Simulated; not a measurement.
# Zr3SeS2: a trial structure relaxed, part 3 of 3

Where does this trial cell of Zr3SeS2 go when cell and atoms are let free?

DFT PBE, scalar-relativistic, plane waves, PAW. The steps go on from the part before.

## Step 5: Variant: mp_grid.grid [3, 3, 4], eigensolver.kind davidson

input.yaml

```yaml
crystal:
  lattice:
    - [6.368053464, 0.0, 0.0]
    - [-3.184026732, 5.5148960725, 0.0]
    - [0.0, 0.0, 3.5961962648]
  atoms:
    - { symbol: Zr, position: [0.5, 0.0, 0.5] }
    - { symbol: Zr, position: [0.5, 0.5, 0.5] }
    - { symbol: Zr, position: [0.0, 0.5, 0.5] }
    - { symbol: Se, position: [0.0, 0.0, 0.0] }
    - { symbol: S, position: [0.6666666667, 0.3333333333, 0.0] }
    - { symbol: S, position: [0.3333333333, 0.6666666667, 0.0] }
basis:
  ecutwfc: 420
kpoints:
  mp_grid: { grid: [3, 3, 4] }
hamiltonian:
  xc: pbe
scf:
  occupations: { method: gaussian, width: 0.1 }
  eigensolver: { kind: davidson }
output:
  forces: true
  eigenvalues: true
  stress: true
```

Run with:

```bash
$ dft run input.yaml --threads 1 --pin off --max-ram 2560MiB --backend cpu --events-out ev --progress --plain --runs-dir out
```

Standard output (excerpt; [...] marks lines left out):

```text
Warning: RAYON_NUM_THREADS=1 ignored (pool sized by the plan → 1); use --threads N
[...]
Pseudopotentials: kind: paw
Pseudopotential: Zr, paw, valence charge 12, recommended cutoff 420 eV (normal), Zr.paw
Pseudopotential: Se, paw, valence charge 16, recommended cutoff 420 eV (normal), Se.paw
Pseudopotential: S, paw, valence charge 6, recommended cutoff 420 eV (normal), S.paw
Functional definition: PBE
[...]
Crystal: 6 atoms, lattice volume = 126.295 Å³
[...]
  atom   3  Zr     0.00000000    -0.00000000     0.00000000
  atom   4  Se     0.00000000    -0.00000000    -0.00000000
  atom   5  S      0.00000000    -0.00000000     0.00000000
  atom   6  S      0.00000000     0.00000000    -0.00000000
[...]
--- Stress (GPa, compression-positive) ---
       -1.125138      -0.000000       0.000000
       -0.000000      -1.125138      -0.000000
        0.000000      -0.000000       1.527950
  P = ⅓ Tr σ = -0.2408 GPa (-2.408 kbar)
--- Band table (eV; the first three rows and the last of 9) ---
[...]
```

It took 6.4 s on 1 thread of Intel Xeon Platinum 8259CL at 2.50GHz (Skylake/Cascade Lake), shared host; peak memory 0.43 GiB.

| run | ending | energy change | pressure (GPa) | gap (eV) | force (eV/Å) | cycles | time |
| --- | --- | --- | --- | --- | --- | --- | --- |
| step 4 | converged | 0 | 0.0 | 0.00 | 0.00 | - | 3.3 min |
| variant | converged | -16.3 meV/atom | -0.2 | 0.00 | 0.00 | 7 | 6.4 s |

Changing the k-point mesh and solver moves the energy by -16.3 meV/atom. Sampling errors of the energy have no fixed sign. The other settings changed steer the path, not the converged energy, so the shift is the mesh's. These settings are too coarse to quote as the system's properties.

## Step 6: Relaxing again on a mesh for the new cell

input.yaml

```yaml
crystal:
  lattice:
    - [6.368053464, 0.0, 0.0]
    - [-3.184026732, 5.5148960725, 0.0]
    - [0.0, 0.0, 3.5961962648]
  atoms:
    - { symbol: Zr, position: [0.5, 0.0, 0.5] }
    - { symbol: Zr, position: [0.5, 0.5, 0.5] }
    - { symbol: Zr, position: [0.0, 0.5, 0.5] }
    - { symbol: Se, position: [0.0, 0.0, 0.0] }
    - { symbol: S, position: [0.6666666667, 0.3333333333, 0.0] }
    - { symbol: S, position: [0.3333333333, 0.6666666667, 0.0] }
basis:
  ecutwfc: 420
kpoints:
  mp_grid: { grid: [6, 6, 10] }
hamiltonian:
  xc: pbe
scf:
  occupations: { method: gaussian, width: 0.1 }
output:
  forces: true
  stress: true
  eigenvalues: true
relax:
  adjacent_minimum: "off"
  f_tol: 0.01
  max_steps: 80
  cell: { stress_tol: 0.05 }
```

Run with:

```bash
$ dft run input.yaml --threads 1 --pin off --max-ram 2560MiB --backend cpu --events-out ev --progress --plain --runs-dir out
```

Standard output:

```text
Warning: RAYON_NUM_THREADS=1 ignored (pool sized by the plan → 1); use --threads N
[... 10 set-up lines as earlier in the session ...]
Crystal: 6 atoms, lattice volume = 126.295 Å³
Basis set: ecut = 420 eV, 2437 PW (Γ), exchange–correlation on 90×90×50 points (8 copies of the dense FFT grid, shifted against one another)
Bands: 39, of which v1, the nominal top of the filled ones, is band 32 counted from 1 (31 counted from 0)
[... 1 set-up line as earlier in the session ...]
Space group: P6/mmm (ITA 191), of the structure as read, at distance tolerance 5.0e-5 Å
k-points: 42 of 360
[... 10 set-up lines as earlier in the session ...]
SCF iter   1: F=—  HF=-19829.936346 eV  |F-HF|=—  |Δ(HF+E_count)|=         —  Δρ=5.15e-3  dr2=5.41e-2  ethr=1.77e-3  ⟨swp⟩=5.5  Hψ=6321  notcnv=0
preconditioner: auto → Kerker (q_TF=auto, 2.436 Å⁻¹)  [metal: Δε(μ)=0.028 eV  Ē_g=7.028 eV  σ=0.100 eV  W_gap=0.15  n_scr=32 (ndim 8)  ℏωp=18.1 eV  f_vac=0.000  D(μ)=5.45/eV (n_scr^D=44)]
SCF iter   2: F=—  HF=-19829.925111 eV  |F-HF|=—  |Δ(HF+E_count)|=   1.12e-2  Δρ=2.53e-3  dr2=1.15e-2  ethr=8.46e-5  ⟨swp⟩=1.1  Hψ=1979  notcnv=0
SCF iter   3: F=—  HF=-19829.923267 eV  |F-HF|=—  |Δ(HF+E_count)|=   1.84e-3  Δρ=7.36e-4  dr2=1.09e-3  ethr=1.80e-5  ⟨swp⟩=2.0  Hψ=2810  notcnv=0
SCF iter   4: F=—  HF=-19829.922987 eV  |F-HF|=—  |Δ(HF+E_count)|=   2.80e-4  Δρ=2.90e-4  dr2=2.12e-4  ethr=1.70e-6  ⟨swp⟩=2.0  Hψ=2790  notcnv=0
SCF iter   5: F=—  HF=-19829.922948 eV  |F-HF|=—  |Δ(HF+E_count)|=   3.89e-5  Δρ=1.11e-4  dr2=2.28e-5  ethr=3.31e-7  ⟨swp⟩=2.0  Hψ=2066  notcnv=0
SCF iter   6: F=—  HF=-19829.922964 eV  |F-HF|=—  |Δ(HF+E_count)|=   1.59e-5  Δρ=2.90e-5  dr2=1.19e-6  ethr=3.56e-8  ⟨swp⟩=2.0  Hψ=2080  notcnv=0
SCF iter   7: F=—  HF=-19829.922964 eV  |F-HF|=—  |Δ(HF+E_count)|=   2.54e-7  Δρ=7.93e-6  dr2=1.02e-7  ethr=1.86e-9  ⟨swp⟩=2.0  Hψ=2833  notcnv=0
SCF iter   8: F=-19829.922964 eV  HF=-19829.922964 eV  |F-HF|=1.26e-9  |Δ(HF+E_count)|=   3.24e-8  Δρ=1.54e-6  dr2=4.96e-9  ethr=1.56e-10  ⟨swp⟩=7.3  Hψ=5317  notcnv=0
SCF 1 converged in 8 iterations: F = -19829.922964 eV  dr2 = 4.96e-9
relax step   1: F+E_penalty+E_count = -19829.92296422 eV  Δ(F+E_penalty+E_count) = +0.000e0 eV  max|allowed force component| = 3.701e-17 eV/Å  Δτ_max = 0.0000 Å  P = +0.052 GPa  Ω = 126.295 Å³  (8 SCF iters, dr2 threshold 1.00e-7 eV, accepted)
Crystal: 6 atoms, lattice volume = 126.289 Å³
[... 2 set-up lines as earlier in the session ...]
iter 1 solved again at ethr=3.43e-7 eV; its pass at ethr=3.10e-3 eV (dr2=2.20e-4 eV) is discarded
SCF iter   1: F=—  HF=-19829.923184 eV  |F-HF|=—  |Δ(HF+E_count)|=         —  Δρ=3.20e-4  dr2=2.33e-4  ethr=3.43e-7  ⟨swp⟩=3.0  Hψ=7650  notcnv=0
preconditioner: auto → Kerker (q_TF=auto, 2.436 Å⁻¹)  [metal: Δε(μ)=0.025 eV  Ē_g=6.966 eV  σ=0.100 eV  W_gap=0.14  n_scr=32 (ndim 8)  ℏωp=18.1 eV  f_vac=0.000  D(μ)=5.56/eV (n_scr^D=44)]
SCF iter   2: F=—  HF=-19829.923137 eV  |F-HF|=—  |Δ(HF+E_count)|=   4.73e-5  Δρ=1.89e-4  dr2=8.83e-5  ethr=3.43e-7  ⟨swp⟩=1.3  Hψ=1662  notcnv=0
SCF iter   3: F=—  HF=-19829.923117 eV  |F-HF|=—  |Δ(HF+E_count)|=   1.97e-5  Δρ=3.01e-5  dr2=1.60e-6  ethr=1.38e-7  ⟨swp⟩=2.0  Hψ=2185  notcnv=0
SCF iter   4: F=—  HF=-19829.923117 eV  |F-HF|=—  |Δ(HF+E_count)|=   3.35e-7  Δρ=9.24e-6  dr2=1.34e-7  ethr=2.50e-9  ⟨swp⟩=2.0  Hψ=2174  notcnv=0
SCF iter   5: F=-19829.923117 eV  HF=-19829.923117 eV  |F-HF|=1.43e-9  |Δ(HF+E_count)|=   5.02e-9  Δρ=2.57e-6  dr2=1.28e-8  ethr=2.06e-10  ⟨swp⟩=3.9  Hψ=4740  notcnv=0
SCF 2 converged in 5 iterations: F = -19829.923117 eV  dr2 = 1.28e-8
relax step   2: F+E_penalty+E_count = -19829.92311663 eV  Δ(F+E_penalty+E_count) = -1.524e-4 eV  max|allowed force component| = 7.401e-17 eV/Å  Δτ_max = 0.0000 Å  P = +0.007 GPa  Ω = 126.289 Å³  energy of the carried Pulay correction = -1.498e-6 eV  (5 SCF iters, dr2 threshold 1.32e-7 eV, accepted)
Crystal: 6 atoms, lattice volume = 126.319 Å³
iter 1 solved again at ethr=3.55e-8 eV; its pass at ethr=3.10e-3 eV (dr2=2.27e-5 eV) is discarded
SCF iter   1: F=—  HF=-19829.923131 eV  |F-HF|=—  |Δ(HF+E_count)|=         —  Δρ=9.56e-5  dr2=2.35e-5  ethr=3.55e-8  ⟨swp⟩=2.8  Hψ=7570  notcnv=0
preconditioner: auto → Kerker (q_TF=auto, 2.436 Å⁻¹)  [metal: Δε(μ)=0.023 eV  Ē_g=6.967 eV  σ=0.100 eV  W_gap=0.13  n_scr=32 (ndim 8)  ℏωp=18.1 eV  f_vac=0.000  D(μ)=5.55/eV (n_scr^D=44)]
SCF iter   2: F=—  HF=-19829.923142 eV  |F-HF|=—  |Δ(HF+E_count)|=   1.12e-5  Δρ=5.47e-5  dr2=7.59e-6  ethr=3.55e-8  ⟨swp⟩=1.3  Hψ=1659  notcnv=0
SCF iter   3: F=—  HF=-19829.923138 eV  |F-HF|=—  |Δ(HF+E_count)|=   4.25e-6  Δρ=1.23e-5  dr2=4.53e-7  ethr=1.19e-8  ⟨swp⟩=2.5  Hψ=2727  notcnv=0
SCF iter   4: F=—  HF=-19829.923138 eV  |F-HF|=—  |Δ(HF+E_count)|=   1.80e-7  Δρ=5.83e-6  dr2=4.57e-8  ethr=7.08e-10  ⟨swp⟩=2.0  Hψ=2838  notcnv=0
SCF iter   5: F=-19829.923138 eV  HF=-19829.923138 eV  |F-HF|=1.24e-9  |Δ(HF+E_count)|=   5.15e-9  Δρ=2.06e-6  dr2=4.06e-9  ethr=1.29e-11  ⟨swp⟩=4.0  Hψ=5491  notcnv=0
SCF 3 converged in 5 iterations: F = -19829.923138 eV  dr2 = 4.06e-9
relax step   3: F+E_penalty+E_count = -19829.92313780 eV  Δ(F+E_penalty+E_count) = -2.118e-5 eV  max|allowed force component| = 7.401e-17 eV/Å  Δτ_max = 0.0000 Å  P = -0.004 GPa  Ω = 126.319 Å³  energy of the carried Pulay correction = -4.791e-6 eV  (5 SCF iters, dr2 threshold 8.24e-9 eV, accepted)
Initial wavefunctions: pseudopotential atomic-orbital guess (no wavefunctions were taken with the density)
iter 1 solved again at ethr=1.24e-7 eV; its pass at ethr=3.10e-3 eV (dr2=7.97e-5 eV) is discarded
SCF iter   1: F=—  HF=-19829.923131 eV  |F-HF|=—  |Δ(HF+E_count)|=         —  Δρ=3.17e-6  dr2=5.54e-9  ethr=1.24e-7  ⟨swp⟩=3.0  Hψ=11101  notcnv=0
eigensolver tolerance schedule: the retry pair's looser diagonalisation over-reported the residual by 14384.44 of it (diagonalisation noise at 1.37 of the residual, at the tolerance the schedule requests for it); recorded, not acted on — ethr = c·dr2/N_el stays at c = 1.0e-1
preconditioner: auto → Kerker (q_TF=auto, 2.436 Å⁻¹)  [metal: Δε(μ)=0.022 eV  Ē_g=6.967 eV  σ=0.100 eV  W_gap=0.13  n_scr=32 (ndim 8)  ℏωp=18.1 eV  f_vac=0.000  D(μ)=5.55/eV (n_scr^D=44)]
SCF iter   2: F=—  HF=-19829.923144 eV  |F-HF|=—  |Δ(HF+E_count)|=   1.29e-5  Δρ=1.70e-6  dr2=2.21e-9  ethr=8.65e-12  ⟨swp⟩=2.5  Hψ=3122  notcnv=0
SCF iter   3: F=—  HF=-19829.923144 eV  |F-HF|=—  |Δ(HF+E_count)|=   1.06e-9  Δρ=5.85e-7  dr2=4.53e-10  ethr=3.46e-12  ⟨swp⟩=2.3  Hψ=2138  notcnv=0
SCF iter   4: F=-19829.923144 eV  HF=-19829.923144 eV  |F-HF|=7.28e-12  |Δ(HF+E_count)|=  8.37e-11  Δρ=2.41e-7  dr2=5.13e-11  ethr=1.00e-12  ⟨swp⟩=3.4  Hψ=5959  notcnv=0
SCF 4 converged in 4 iterations: F = -19829.923144 eV  dr2 = 5.13e-11
relax step   4: F+E_penalty+E_count = -19829.92314375 eV  Δ(F+E_penalty+E_count) = -5.941e-6 eV  max|allowed force component| = 5.551e-17 eV/Å  Δτ_max = 0.0000 Å  P = -0.004 GPa  Ω = 126.319 Å³  stress off target by 4.63e-3 GPa  SCF on the basis re-selected at this cell (its energy is not comparable with the rows above)  (4 SCF iters)
basis re-selected at this cell: Δ(F+E_penalty+E_count) = -5.941e-6 eV, ΔP = -0.000 GPa vs the last step (what re-selecting the basis moved, of the pressure what is left beyond the Pulay correction that the steps carried, after the strain that the cell walked since its last selection, with what the two solves' SCF thresholds leave and, on support functions, any second-order correction that the steps lacked; it is no measure of the basis error at this ecutwfc). This SCF's stress stands 4.63e-3 GPa from its target on what of the cell is left free (relax.cell.stress_tol is 5.00e-2 GPa) and its largest allowed force component is 5.55e-17 eV/Å (relax.f_tol is 1.00e-2 eV/Å): within both
SCF converged after 4 iterations
Free energy (F): -19829.923144 eV
Harris-Foulkes:  -19829.923144 eV  (|F-HF|=7.28e-12)
Internal energy: -19829.895374 eV  (E = F + TS)
E sigma→0 (E₀):  -19829.909259 eV
Entropy (-TS):   -0.027770 eV (-4.628 meV/atom)
Fermi energy:    12.362862 eV
--- Per-component energies (eV) ---
  E_band       = -657.549073
  E_kinetic    = 1340.704249
  E_local      = -4596.744003  (includes V_loc(G=0)·N_el)
  E_nonlocal   = -298.208316
  E_hartree    = 1890.580493
  E_xc         = -786.679853
  E_vxc        = -850.548043  (∫ρ·V_xc dr)
  E_paw        = -11975.305750  (= ΣΔE_a)
  E_vpaw       = -33.913469  (= ΣTr[D̂ρ^β])
  E_aug_tail   = -0.000528  (compensation charges beyond the density's cutoff)
  E_ewald      = -5404.241665
  E_smearing   = -0.027770  (= −TS)
  E_closure    = 0.000000  (closes the sum)
  Σ components = -19829.923144   (vs F -19829.923144, Δ=0.00e0)
--- Forces (eV/Å), atoms counted from 1 ---
  atom   1  Zr    -0.00000000     0.00000000     0.00000000
  atom   2  Zr     0.00000000    -0.00000000     0.00000000
  atom   3  Zr     0.00000000    -0.00000000     0.00000000
  atom   4  Se     0.00000000     0.00000000     0.00000000
  atom   5  S      0.00000000    -0.00000000     0.00000000
  atom   6  S      0.00000000     0.00000000    -0.00000000
  max |Σ_I F_I| component: 9.25e-18 eV/Å
--- Stress (GPa, compression-positive) ---
       -0.004634      -0.000000       0.000000
        0.000000      -0.004634       0.000000
        0.000000       0.000000      -0.003257
  P = ⅓ Tr σ = -0.0042 GPa (-0.042 kbar)
--- Band table (eV; the first three rows and the last of 42) ---
  k-point 0: bands = ["-37.2369", "-37.1540", "-37.1540", "-35.5464", "-35.5464", "-35.5424", "-35.5419", "-35.5419", "-15.8489", "-15.4351", "-15.4351", "-15.3324", "-15.2114", "-15.2114", "-15.0701", "-14.9555", "-14.9555", "-3.0664", "-1.5659", "-0.4132", "5.5408", "5.5408", "5.8803", "7.5547", "7.5547", "8.4359", "9.0463", "10.2876", "10.2876", "10.6344", "10.6344", "11.4106", "11.9448", "12.1982", "12.1982", "13.9920", "13.9920", "14.3996", "14.3996"]
  k-point 1: bands = ["-37.2355", "-37.1529", "-37.1529", "-35.5464", "-35.5464", "-35.5423", "-35.5419", "-35.5419", "-15.8397", "-15.4325", "-15.4325", "-15.3610", "-15.2313", "-15.2313", "-15.0689", "-14.9534", "-14.9534", "-2.9604", "-1.6688", "-0.3678", "5.6897", "5.6897", "6.0252", "7.3989", "7.3989", "7.5357", "9.8601", "10.1838", "10.1838", "10.6933", "10.6933", "10.7378", "12.3986", "12.5616", "12.5616", "14.0448", "14.0448", "14.3387", "14.3387"]
  k-point 2: bands = ["-37.2320", "-37.1498", "-37.1498", "-35.5463", "-35.5463", "-35.5420", "-35.5420", "-35.5420", "-15.8155", "-15.4349", "-15.4257", "-15.4257", "-15.2829", "-15.2829", "-15.0655", "-14.9478", "-14.9478", "-2.6685", "-1.9237", "-0.2435", "6.1078", "6.1078", "6.3729", "6.3930", "7.0275", "7.0275", "9.7399", "10.0578", "10.0578", "10.8206", "10.8206", "10.9188", "12.8760", "13.1886", "13.1886", "14.1768", "14.1768", "14.4156", "14.4156"]
  k-point 41: bands = ["-37.1825", "-37.1825", "-37.1419", "-35.5463", "-35.5463", "-35.5422", "-35.5422", "-35.5413", "-15.5200", "-15.5200", "-15.4321", "-15.4321", "-15.4156", "-15.3223", "-15.1559", "-15.1559", "-15.0253", "-2.1191", "-2.1191", "0.0010", "5.6245", "5.6245", "6.8142", "6.8142", "7.0390", "7.1176", "8.4233", "10.4058", "10.4058", "11.3474", "11.6987", "11.6987", "12.5010", "12.9499", "12.9499", "13.2866", "13.2866", "14.3771", "14.6638"]
--- Relaxed structure (3 steps of the walk, 3 accepted, 1 SCFs on fresh bases) ---
  F+E_penalty+E_count = -19829.92314375 eV   max|allowed force component| = 5.551e-17 eV/Å   (the final SCF, on the basis selected at the relaxed cell)
  cell:  # Å, volume = 126.3189 Å³
    - [6.363188534129483, 0.0, -2.240764175937773e-34]
    - [-3.1815942670647415, 5.510682919625996, 7.675532333775747e-35]
    - [-1.150376899506901e-34, -2.300753799013802e-35, 3.6023686349096686]
  atoms:
    - { symbol: Zr, position: [0.5, -8.669952278995357e-36, 0.5000000000000001] }
    - { symbol: Zr, position: [0.5, 0.5, 0.5000000000000001] }
    - { symbol: Zr, position: [1.0083081580439281e-35, 0.5, 0.5000000000000001] }
    - { symbol: Se, position: [1.1491493373687585e-35, 7.336113466842218e-36, -6.833795141199852e-36] }
    - { symbol: S, position: [0.6666666666666667, 0.33333333333333337, -6.973260348163238e-37] }
    - { symbol: S, position: [0.33333333333333337, 0.6666666666666669, 5.439143071567229e-36] }
```

Run time: 63 s. Hardware: 1 thread of Intel Xeon Platinum 8259CL at 2.50GHz (Skylake/Cascade Lake), shared host; peak memory 0.54 GiB.

The steps of the relaxation:

| step | E - E(step 1) (eV/cell) | largest force component (eV/Å) | pressure (GPa) | volume (Å³) |
| --- | --- | --- | --- | --- |
| 1 | 0.0000 | 0.0000 | 0.05 | 126.30 |
| 2 | -0.0002 | 0.0000 | 0.01 | 126.29 |
| 3 | -0.0002 | 0.0000 | 0.00 | 126.32 |
| 4 | -0.0002 | 0.0000 | 0.00 | 126.32 |

Step 1 is the start. Step 4 repeats the geometry before it on a plane-wave basis chosen anew for that cell, so its energy need not be comparable with the rows above.

|  | before | after | change |
| --- | --- | --- | --- |
| a (Å) | 6.368 | 6.363 | -0.1 % |
| b (Å) | 6.368 | 6.363 | -0.1 % |
| c (Å) | 3.596 | 3.602 | +0.2 % |
| volume (Å³/atom) | 21.05 | 21.05 | 0.0 % |
| shortest distance (Å) | 2.571 | 2.573 | 0.0 % |
| space group (0.01 Å) | P6/mmm | P6/mmm | same |

The run keeps the 24 symmetry operations of the start, so it could not have lowered the symmetry.

## Step 7: Summary of results

The summary covers parts 1 to 3. Changes of volume or cell count from the first structure of part 1.

| quantity | value |
| --- | --- |
| symmetry at the end (tolerance 0.05 Å) | space group P6/mmm (No. 191) |
| conventional cell | a = 6.363 Å, b = 6.363 Å, c = 3.602 Å, α = 90.00°, β = 90.00°, γ = 120.00° |
| volume | 21.05 Å³/atom |
| energy over the elements | -0.87 eV/atom |
| gap on the mesh | none (metal) |

What this shows: The space group P6/mmm (No. 191) is kept, and the volume per atom shrinks by 3.5 % from the first guess. It lies below the elements, which doesn't yet make it stable: competing phases were not computed in this session. No finished test with a distortion of lower symmetry is shown, so the end may be a saddle point. Other magnetic orders were not searched.
